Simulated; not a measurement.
# InSb: a line through a two-coordinate scan

One line of a two-coordinate grid on InSb (Fm-3m, No. 225; 2 atoms in the cell): normal strain along x is varied, at amplitude of mode 4 (97 cm⁻¹) = −0.132 Å.

Computed with an electronic-structure code (DFT PBE, scalar-relativistic, plane waves, PAW, unless a step's input says otherwise).

## Step 1: The system as given

The structure is cubic, space group Fm-3m (No. 225). The conventional cell has a = 6.150 Å, b = 6.150 Å, c = 6.150 Å, α = 90.00°, β = 90.00°, γ = 90.00°. In (site symmetry m-3m) has 6 Sb at 3.08 Å as nearest neighbours. Sb (site symmetry m-3m) has 6 In at 3.08 Å as nearest neighbours.

Structure file:

```
CELL_PARAMETERS angstrom
0.00000 3.07518 3.07518
3.07518 0.00000 3.07518
3.07518 3.07518 0.00000
ATOMIC_POSITIONS crystal
In 0.00000 0.00000 0.00000
Sb 0.50000 0.50000 0.50000
```

It goes back to an entry of the Materials Project, which need not be the stable form.

It is the result of an earlier relaxation at this level (volume 29.08 Å³/atom; gap on the mesh: none (metal)).

## Step 2: Plan of the line

The energy is mapped over a normal mode and a strain (zone-centre modes of the cell shown) (x along [1 0 0], y along [0 1 0], z along [0 0 1] of the conventional cell).

- amplitude of mode 4 (97 cm⁻¹), largest displacement in the unstrained cell: 7 values from −0.198 to 0.198 Å
- normal strain along x: 7 values from −7.00 to 7.00 %

Nothing else is relaxed (the pattern is fixed in fractional coordinates). Energies count from the relaxed high-symmetry cell. Points are written as (first, second).

The modes come from a phonon run on the reference cell, made beforehand.

The patterns, per unit of each coordinate (Å):

```
atom      x1     y1     z1
 In1   1.000  0.000  0.000
 Sb2  -0.943  0.000  0.000
```

## Step 3: Grid point (−0.132 Å, −7.00 %)

File input.yaml:

```yaml
crystal:
  lattice:
    - [0.0, 3.0751837979, 3.0751837979]
    - [2.859920932, 0.0, 3.0751837979]
    - [2.859920932, 3.0751837979, 0.0]
  atoms:
    - { symbol: In, position: [0.0214621318, -0.0214621318, -0.0214621318] }
    - { symbol: Sb, position: [0.4797615058, 0.5202384942, 0.5202384942] }
basis:
  ecutwfc: 420
kpoints:
  mp_grid: { grid: [12, 12, 12] }
hamiltonian:
  xc: pbe
  pseudopotentials: { kind: paw, paw: { folder: soft_1 } }
scf:
  occupations: { method: gaussian, width: 0.15 }
output:
  forces: true
  stress: true
  eigenvalues: true
```

On the command line:

```console
$ dft run input.yaml --threads 1 --pin off --max-ram 2048MiB --backend cpu --events-out ev --progress --plain --runs-dir out
```

The program printed, cut to the lines that bear on the results:

```text
Warning: RAYON_NUM_THREADS=1 ignored (pool sized by the plan → 1); use --threads N
[...]
Pseudopotentials: kind: paw
Pseudopotential: In, paw, valence charge 13, recommended cutoff 420 eV (normal), <dir>
Pseudopotential: Sb, paw, valence charge 15, recommended cutoff 420 eV (normal), <dir>
Functional definition: PBE
[...]
Crystal: 2 atoms, lattice volume = 54.091 Å³
Basis set: ecut = 420 eV, 1049 PW (Γ), exchange–correlation on 60×60×60 points (8 copies of the dense FFT grid, shifted against one another)
Bands: 18, of which v1, the nominal top of the filled ones, is band 14 counted from 1 (13 counted from 0)
Symmetry: 8 space group operations
Space group: I4mm (ITA 107), of the structure as read, at distance tolerance 3.8e-5 Å
k-points: 163 of 1728 (time reversal used)
[...]
SCF iter   1: F=—  HF=-12082.133324 eV  |F-HF|=—  |Δ(HF+E_count)|=         —  Δρ=1.78e-2  dr2=1.24e-1  ethr=3.10e-3  ⟨swp⟩=5.8  Hψ=15928  notcnv=0
[...]
SCF iter   8: F=-12082.121466 eV  HF=-12082.121466 eV  |F-HF|=1.34e-8  |Δ(HF+E_count)|=   1.44e-8  Δρ=4.60e-6  dr2=1.89e-8  ethr=3.57e-10  ⟨swp⟩=6.1  Hψ=13971  notcnv=0
[...]
SCF converged after 8 iterations
Free energy (F): -12082.121466 eV
[...]
E sigma→0 (E₀):  -12082.113715 eV
Entropy (-TS):   -0.015501 eV (-7.750 meV/atom)
Fermi energy:    10.454298 eV
[...]
--- Forces (eV/Å), atoms counted from 1 ---
  atom   1  In     1.91332188     0.00000000     0.00000000
  atom   2  Sb    -1.91329722     0.00000000     0.00000000
[...]
--- Stress (GPa, compression-positive) ---
       17.814912       0.000000       0.000000
        0.000000       1.264372       0.000000
       -0.000000       0.000000       1.264372
  P = ⅓ Tr σ = 6.7812 GPa (67.812 kbar)
--- Band table (eV; the first three rows and the last of 163) ---
  k-point 0: bands = ["-18.2779", "-18.2391", "-18.2391", "-18.2249", "-18.2126", "-4.1912", "-4.1044", "-4.1044", "-4.0790", "-4.0452", "-0.9626", "9.8291", "10.5380", "10.7301", "10.7301", "15.5531", "15.5531", "17.0422"]
[...]
```

Run time: 26 s. Hardware: 1 thread of Arm Neoverse N1, shared host; peak memory 0.43 GiB.

On the map this point reads 337 meV.

## Step 4: Point (−0.132 Å, −4.67 %)

Edit input.yaml of step 3 so:

```diff
@@ -3,4 +3,4 @@
     - [0.0, 3.0751837979, 3.0751837979]
-    - [2.859920932, 0.0, 3.0751837979]
-    - [2.859920932, 3.0751837979, 0.0]
+    - [2.9315727145, 0.0, 3.0751837979]
+    - [2.9315727145, 3.0751837979, 0.0]
   atoms:
```

On the command line:

```console
$ dft run input.yaml --threads 1 --pin off --max-ram 2048MiB --backend cpu --events-out ev --progress --plain --runs-dir out
```

The program printed, cut to the lines that bear on the results:

```text
Warning: RAYON_NUM_THREADS=1 ignored (pool sized by the plan → 1); use --threads N
[...]
[... 4 set-up lines as earlier in the session ...]
[...]
Crystal: 2 atoms, lattice volume = 55.446 Å³
Basis set: ecut = 420 eV, 1081 PW (Γ), exchange–correlation on 60×60×60 points (8 copies of the dense FFT grid, shifted against one another)
Bands: 18, of which v1, the nominal top of the filled ones, is band 14 counted from 1 (13 counted from 0)
[... 2 set-up lines as earlier in the session ...]
k-points: 163 of 1728 (time reversal used)
[...]
SCF iter   1: F=—  HF=-12082.260916 eV  |F-HF|=—  |Δ(HF+E_count)|=         —  Δρ=1.73e-2  dr2=1.22e-1  ethr=3.10e-3  ⟨swp⟩=5.9  Hψ=15683  notcnv=0
[...]
SCF iter   8: F=-12082.247875 eV  HF=-12082.247875 eV  |F-HF|=4.48e-9  |Δ(HF+E_count)|=   2.83e-8  Δρ=3.94e-6  dr2=1.43e-8  ethr=3.57e-10  ⟨swp⟩=6.1  Hψ=13434  notcnv=0
[...]
SCF converged after 8 iterations
Free energy (F): -12082.247875 eV
[...]
E sigma→0 (E₀):  -12082.240228 eV
Entropy (-TS):   -0.015295 eV (-7.647 meV/atom)
Fermi energy:    10.065037 eV
[...]
--- Forces (eV/Å), atoms counted from 1 ---
  atom   1  In     1.42637304     0.00000000    -0.00000000
  atom   2  Sb    -1.42635196     0.00000000     0.00000000
[...]
--- Stress (GPa, compression-positive) ---
       12.241467       0.000000       0.000000
        0.000000       0.538581       0.000000
       -0.000000       0.000000       0.538581
  P = ⅓ Tr σ = 4.4395 GPa (44.395 kbar)
--- Band table (eV; the first three rows and the last of 163) ---
  k-point 0: bands = ["-18.6109", "-18.5824", "-18.5824", "-18.5782", "-18.5670", "-4.4765", "-4.4117", "-4.4117", "-4.4029", "-4.3735", "-1.1589", "9.6203", "9.9686", "10.2690", "10.2690", "15.2782", "15.2782", "16.5359"]
[...]
```

Run time: 26 s. Hardware: 1 thread of Arm Neoverse N1, shared host; peak memory 0.43 GiB.

That is 211 meV from the zero.

## Step 5: Grid point (−0.132 Å, −2.33 %)

Edit input.yaml of step 4 so:

```diff
@@ -3,4 +3,4 @@
     - [0.0, 3.0751837979, 3.0751837979]
-    - [2.9315727145, 0.0, 3.0751837979]
-    - [2.9315727145, 3.0751837979, 0.0]
+    - [3.0035320154, 0.0, 3.0751837979]
+    - [3.0035320154, 3.0751837979, 0.0]
   atoms:
```

On the command line:

```console
$ dft run input.yaml --threads 1 --pin off --max-ram 2048MiB --backend cpu --events-out ev --progress --plain --runs-dir out
```

The program printed, cut to the lines that bear on the results:

```text
[...]
SCF converged after 8 iterations
Free energy (F): -12082.331596 eV
[...]
E sigma→0 (E₀):  -12082.323426 eV
Entropy (-TS):   -0.016341 eV (-8.170 meV/atom)
Fermi energy:    9.692496 eV
[...]
--- Forces (eV/Å), atoms counted from 1 ---
  atom   1  In     1.02454537     0.00000000     0.00000000
  atom   2  Sb    -1.02452903     0.00000000    -0.00000000
[...]
--- Stress (GPa, compression-positive) ---
        7.651829       0.000000       0.000000
        0.000000      -0.002200       0.000000
        0.000000       0.000000      -0.002200
  P = ⅓ Tr σ = 2.5491 GPa (25.491 kbar)
--- Band table (eV; the first three rows and the last of 163) ---
  k-point 0: bands = ["-18.9363", "-18.9191", "-18.9156", "-18.9156", "-18.9087", "-4.7649", "-4.7189", "-4.7151", "-4.7151", "-4.6932", "-1.3480", "9.3247", "9.5307", "9.8296", "9.8296", "15.0118", "15.0118", "16.0552"]
[...]
```

Wall time 28 s (1 thread of Arm Neoverse N1, shared host); peak memory 0.44 GiB.

Energy on the map's scale: 127 meV.

## Step 6: Changed: occupations.method tetrahedron, chi_scale 0.1, ecutwfc left out, width left out

Edit input.yaml of step 5 so:

```diff
@@ -8,4 +8,2 @@
     - { symbol: Sb, position: [0.4797615058, 0.5202384942, 0.5202384942] }
-basis:
-  ecutwfc: 420
 kpoints:
@@ -16,6 +14,7 @@
 scf:
-  occupations: { method: gaussian, width: 0.15 }
+  occupations: { method: tetrahedron }
+  initial_density: { chi_scale: 0.1 }
 output:
   forces: true
+  eigenvalues: true
   stress: true
-  eigenvalues: true
```

On the command line:

```console
$ dft run input.yaml --threads 1 --pin off --max-ram 2048MiB --backend cpu --events-out ev --progress --plain --runs-dir out
```

The program printed, cut to the lines that bear on the results:

```text
Warning: output.forces, output.stress, relax.cell or npt_langevin: where a Kohn–Sham band that disperses or a degenerate level is filled in part under the method tetrahedron, the forces or the stress that this run publishes need not agree with its energy (scf.occupations.method in the [...]
Warning: RAYON_NUM_THREADS=1 ignored (pool sized by the plan → 1); use --threads N
[...]
[... 4 set-up lines as earlier in the session ...]
[...]
Crystal: 2 atoms, lattice volume = 56.807 Å³
Basis set: ecut = 420 eV, 1099 PW (Γ), exchange–correlation on 60×60×60 points (8 copies of the dense FFT grid, shifted against one another)
Bands: 18, of which v1, the nominal top of the filled ones, is band 14 counted from 1 (13 counted from 0)
[... 2 set-up lines as earlier in the session ...]
[...]
SCF iter   8: F=-12082.322685 eV  HF=-12082.322685 eV  |F-HF|=2.91e-9  |Δ(HF+E_count)|=   2.16e-6  Δρ=3.60e-6  dr2=1.29e-8  ethr=3.57e-10  ⟨swp⟩=5.0  Hψ=10495  notcnv=0
[...]
SCF converged after 8 iterations
Stability not checked: this state was not tested for a lower state beside it, because cold or Methfessel-Paxton smearing, or corrected tetrahedra, fill the levels in a way that the test cannot read (fill_not_monotonic; see scf.lower_state_search)
Free energy (F): -12082.322685 eV
[...]
E sigma→0 (E₀):  -12082.322685 eV
Entropy (-TS):   -0.000004 eV (-0.002 meV/atom)
Fermi energy:    9.709044 eV
[...]
--- Forces (eV/Å), atoms counted from 1 ---
  atom   1  In     0.97354697     0.00000000     0.00000000
  atom   2  Sb    -0.97353038     0.00000000     0.00000000
[...]
--- Stress (GPa, compression-positive) ---
        7.587265       0.000000       0.000000
        0.000000      -0.084270       0.000000
        0.000000       0.000000      -0.084270
  P = ⅓ Tr σ = 2.4729 GPa (24.729 kbar)
--- Band table (eV; the first three rows and the last of 163) ---
  k-point 0: bands = ["-18.9120", "-18.8993", "-18.8924", "-18.8924", "-18.8886", "-4.7823", "-4.7391", "-4.7339", "-4.7339", "-4.7135", "-1.3419", "9.3290", "9.5349", "9.8342", "9.8342", "15.0127", "15.0127", "16.0529"]
[...]
```

Wall time 27 s (1 thread of Arm Neoverse N1, shared host); peak memory 0.41 GiB.

```
    run     ending        energy change  pressure (GPa)  gap (eV)  force (eV/Å)  cycles  time
 step 5  converged                    0             2.5      0.00          1.02       8  28 s
variant  converged  +0.4 meV/atom (σ→0)             2.5      0.00          0.97       8  27 s
```


## Step 7: The run at (−0.132 Å, 0.00 %)

Edit input.yaml of step 5 so:

```diff
@@ -3,4 +3,4 @@
     - [0.0, 3.0751837979, 3.0751837979]
-    - [3.0035320154, 0.0, 3.0751837979]
-    - [3.0035320154, 3.0751837979, 0.0]
+    - [3.0751837979, 0.0, 3.0751837979]
+    - [3.0751837979, 3.0751837979, 0.0]
   atoms:
```

On the command line:

```console
$ dft run input.yaml --threads 1 --pin off --max-ram 2048MiB --backend cpu --events-out ev --progress --plain --runs-dir out
```

The program printed, cut to the lines that bear on the results:

```text
Warning: RAYON_NUM_THREADS=1 ignored (pool sized by the plan → 1); use --threads N
[...]
[... 4 set-up lines as earlier in the session ...]
[...]
Crystal: 2 atoms, lattice volume = 58.163 Å³
Basis set: ecut = 420 eV, 1139 PW (Γ), exchange–correlation on 60×60×60 points (8 copies of the dense FFT grid, shifted against one another)
Bands: 18, of which v1, the nominal top of the filled ones, is band 14 counted from 1 (13 counted from 0)
[... 1 set-up line as earlier in the session ...]
Space group: I4mm (ITA 107), of the structure as read, at distance tolerance 3.9e-5 Å
k-points: 163 of 1728 (time reversal used)
[...]
SCF iter   1: F=—  HF=-12082.395897 eV  |F-HF|=—  |Δ(HF+E_count)|=         —  Δρ=1.65e-2  dr2=1.20e-1  ethr=3.10e-3  ⟨swp⟩=5.9  Hψ=15488  notcnv=0
[...]
SCF iter   8: F=-12082.380784 eV  HF=-12082.380784 eV  |F-HF|=1.64e-9  |Δ(HF+E_count)|=   7.50e-8  Δρ=3.30e-6  dr2=1.06e-8  ethr=3.57e-10  ⟨swp⟩=6.0  Hψ=14026  notcnv=0
[...]
SCF converged after 8 iterations
Free energy (F): -12082.380784 eV
[...]
E sigma→0 (E₀):  -12082.372149 eV
Entropy (-TS):   -0.017270 eV (-8.635 meV/atom)
Fermi energy:    9.347658 eV
[...]
--- Forces (eV/Å), atoms counted from 1 ---
  atom   1  In     0.69351181     0.00000000    -0.00000000
  atom   2  Sb    -0.69350245     0.00000000    -0.00000000
[...]
--- Stress (GPa, compression-positive) ---
        4.134728       0.000000      -0.000000
        0.000000      -0.512720       0.000000
        0.000000       0.000000      -0.512720
  P = ⅓ Tr σ = 1.0364 GPa (10.364 kbar)
--- Band table (eV; the first three rows and the last of 163) ---
  k-point 0: bands = ["-19.2488", "-19.2439", "-19.2341", "-19.2341", "-19.2341", "-5.0527", "-5.0255", "-5.0125", "-5.0125", "-5.0029", "-1.5296", "8.8608", "9.3060", "9.4148", "9.4148", "14.7563", "14.7563", "15.5567"]
[...]
```

Wall time 26 s (1 thread of Arm Neoverse N1, shared host); peak memory 0.44 GiB.

On the map this point reads 78 meV.

## Step 8: Grid point (−0.132 Å, 2.33 %)

Edit input.yaml of step 7 so:

```diff
@@ -3,4 +3,4 @@
     - [0.0, 3.0751837979, 3.0751837979]
-    - [3.0751837979, 0.0, 3.0751837979]
-    - [3.0751837979, 3.0751837979, 0.0]
+    - [3.1468355804, 0.0, 3.0751837979]
+    - [3.1468355804, 3.0751837979, 0.0]
   atoms:
```

On the command line:

```console
$ dft run input.yaml --threads 1 --pin off --max-ram 2048MiB --backend cpu --events-out ev --progress --plain --runs-dir out
```

The program printed, cut to the lines that bear on the results:

```text
Warning: RAYON_NUM_THREADS=1 ignored (pool sized by the plan → 1); use --threads N
[...]
[... 4 set-up lines as earlier in the session ...]
[...]
Crystal: 2 atoms, lattice volume = 59.518 Å³
Basis set: ecut = 420 eV, 1179 PW (Γ), exchange–correlation on 60×60×60 points (8 copies of the dense FFT grid, shifted against one another)
Bands: 18, of which v1, the nominal top of the filled ones, is band 14 counted from 1 (13 counted from 0)
[... 2 set-up lines as earlier in the session ...]
k-points: 163 of 1728 (time reversal used)
[...]
SCF iter   1: F=—  HF=-12082.419932 eV  |F-HF|=—  |Δ(HF+E_count)|=         —  Δρ=1.62e-2  dr2=1.20e-1  ethr=3.10e-3  ⟨swp⟩=5.9  Hψ=15322  notcnv=0
[...]
SCF iter   8: F=-12082.403796 eV  HF=-12082.403796 eV  |F-HF|=1.10e-9  |Δ(HF+E_count)|=   1.11e-7  Δρ=3.67e-6  dr2=1.31e-8  ethr=3.57e-10  ⟨swp⟩=6.1  Hψ=13626  notcnv=0
[...]
SCF converged after 8 iterations
Free energy (F): -12082.403796 eV
[...]
E sigma→0 (E₀):  -12082.395167 eV
Entropy (-TS):   -0.017258 eV (-8.629 meV/atom)
Fermi energy:    9.023118 eV
[...]
--- Forces (eV/Å), atoms counted from 1 ---
  atom   1  In     0.42259854     0.00000000     0.00000000
  atom   2  Sb    -0.42258889     0.00000000    -0.00000000
[...]
--- Stress (GPa, compression-positive) ---
        1.430160       0.000000       0.000000
        0.000000      -0.986705      -0.000000
        0.000000      -0.000000      -0.986705
  P = ⅓ Tr σ = -0.1811 GPa (-1.811 kbar)
--- Band table (eV; the first three rows and the last of 163) ---
  k-point 0: bands = ["-19.5542", "-19.5500", "-19.5449", "-19.5397", "-19.5397", "-5.3393", "-5.3239", "-5.3048", "-5.3048", "-5.3040", "-1.7060", "8.3937", "9.0218", "9.0218", "9.1197", "14.5106", "14.5106", "14.7300"]
[...]
```

Wall time 26 s (1 thread of Arm Neoverse N1, shared host); peak memory 0.45 GiB.

On the map this point reads 55 meV.

## Step 9: Point (−0.132 Å, 4.67 %)

Edit input.yaml of step 8 so:

```diff
@@ -3,4 +3,4 @@
     - [0.0, 3.0751837979, 3.0751837979]
-    - [3.1468355804, 0.0, 3.0751837979]
-    - [3.1468355804, 3.0751837979, 0.0]
+    - [3.2187948813, 0.0, 3.0751837979]
+    - [3.2187948813, 3.0751837979, 0.0]
   atoms:
```

On the command line:

```console
$ dft run input.yaml --threads 1 --pin off --max-ram 2048MiB --backend cpu --events-out ev --progress --plain --runs-dir out
```

The program printed, cut to the lines that bear on the results:

```text
[...]
SCF converged after 8 iterations
Free energy (F): -12082.407017 eV
[...]
E sigma→0 (E₀):  -12082.398279 eV
Entropy (-TS):   -0.017476 eV (-8.738 meV/atom)
Fermi energy:    8.715301 eV
[...]
--- Forces (eV/Å), atoms counted from 1 ---
  atom   1  In     0.20129501     0.00000000    -0.00000000
  atom   2  Sb    -0.20128805     0.00000000     0.00000000
[...]
--- Stress (GPa, compression-positive) ---
       -0.563808       0.000000       0.000000
        0.000000      -1.454194       0.000000
        0.000000       0.000000      -1.454194
  P = ⅓ Tr σ = -1.1574 GPa (-11.574 kbar)
--- Band table (eV; the first three rows and the last of 163) ---
  k-point 0: bands = ["-19.8521", "-19.8434", "-19.8409", "-19.8339", "-19.8339", "-5.6242", "-5.6153", "-5.5978", "-5.5925", "-5.5925", "-1.8792", "7.9494", "8.6476", "8.6476", "8.9379", "13.9662", "14.2738", "14.2738"]
[...]
```

Wall time 30 s (1 thread of Arm Neoverse N1, shared host); peak memory 0.45 GiB.

That is 52 meV from the zero.

## Step 10: The run at (−0.132 Å, 7.00 %)

Edit input.yaml of step 9 so:

```diff
@@ -3,4 +3,4 @@
     - [0.0, 3.0751837979, 3.0751837979]
-    - [3.2187948813, 0.0, 3.0751837979]
-    - [3.2187948813, 3.0751837979, 0.0]
+    - [3.2904466638, 0.0, 3.0751837979]
+    - [3.2904466638, 3.0751837979, 0.0]
   atoms:
```

On the command line:

```console
$ dft run input.yaml --threads 1 --pin off --max-ram 2048MiB --backend cpu --events-out ev --progress --plain --runs-dir out
```

The program printed, cut to the lines that bear on the results:

```text
[...]
SCF converged after 8 iterations
Free energy (F): -12082.395717 eV
[...]
E sigma→0 (E₀):  -12082.387045 eV
Entropy (-TS):   -0.017346 eV (-8.673 meV/atom)
Fermi energy:    8.425729 eV
[...]
--- Forces (eV/Å), atoms counted from 1 ---
  atom   1  In     0.02630363    -0.00000000     0.00000000
  atom   2  Sb    -0.02629886     0.00000000     0.00000000
[...]
--- Stress (GPa, compression-positive) ---
       -2.044248       0.000000       0.000000
        0.000000      -1.856142       0.000000
        0.000000       0.000000      -1.856142
  P = ⅓ Tr σ = -1.9188 GPa (-19.188 kbar)
--- Band table (eV; the first three rows and the last of 163) ---
  k-point 0: bands = ["-20.1361", "-20.1277", "-20.1194", "-20.1148", "-20.1148", "-5.9023", "-5.8959", "-5.8804", "-5.8714", "-5.8714", "-2.0486", "7.5328", "8.2940", "8.2940", "8.7557", "13.2687", "14.0478", "14.0478"]
[...]
```

It took 30 s on 1 thread of Arm Neoverse N1, shared host; peak memory 0.46 GiB.

On the map this point reads 63 meV.

## Step 11: The line in numbers

```
normal strain along x (%)  step  energy (meV)  slope (meV per %)  pressure (GPa)  largest force on an atom (eV/Å)
                    −7.00     3           337                −65             6.8                             1.91
                    −4.67     4           211                −44             4.4                             1.43
                    −2.33     5           127                −28             2.5                             1.02
                     0.00     7            78                −15             1.0                             0.69
                     2.33     8            55                 −5            −0.2                             0.42
                     4.67     9            52                  2            −1.2                             0.20
                     7.00    10            63                  7            −1.9                             0.03
```

Energies count from the relaxed high-symmetry cell. Slopes come from the forces (and the stress, where the cell changes), not from differences of energies.

```
                                                                                                              run                                                       outcome
step 6, run with occupations.method tetrahedron, chi_scale 0.1, ecutwfc left out, width left out (against step 5)  +0.4 meV/atom; the largest force goes from 1.02 to 0.97 eV/Å
```

The lowest point of the line is at 4.67 %, 52 meV from the zero. Energies and slopes round the minimum, fitted together, put the minimum at 3.929 %, with a curvature of about 2.9 meV per %². The highest point computed, at −7.00 %, lies 286 meV above the lowest. This is one cut through a surface in two coordinates; the map's lowest point lies off it. The runs treat Sb without spin-orbit coupling.
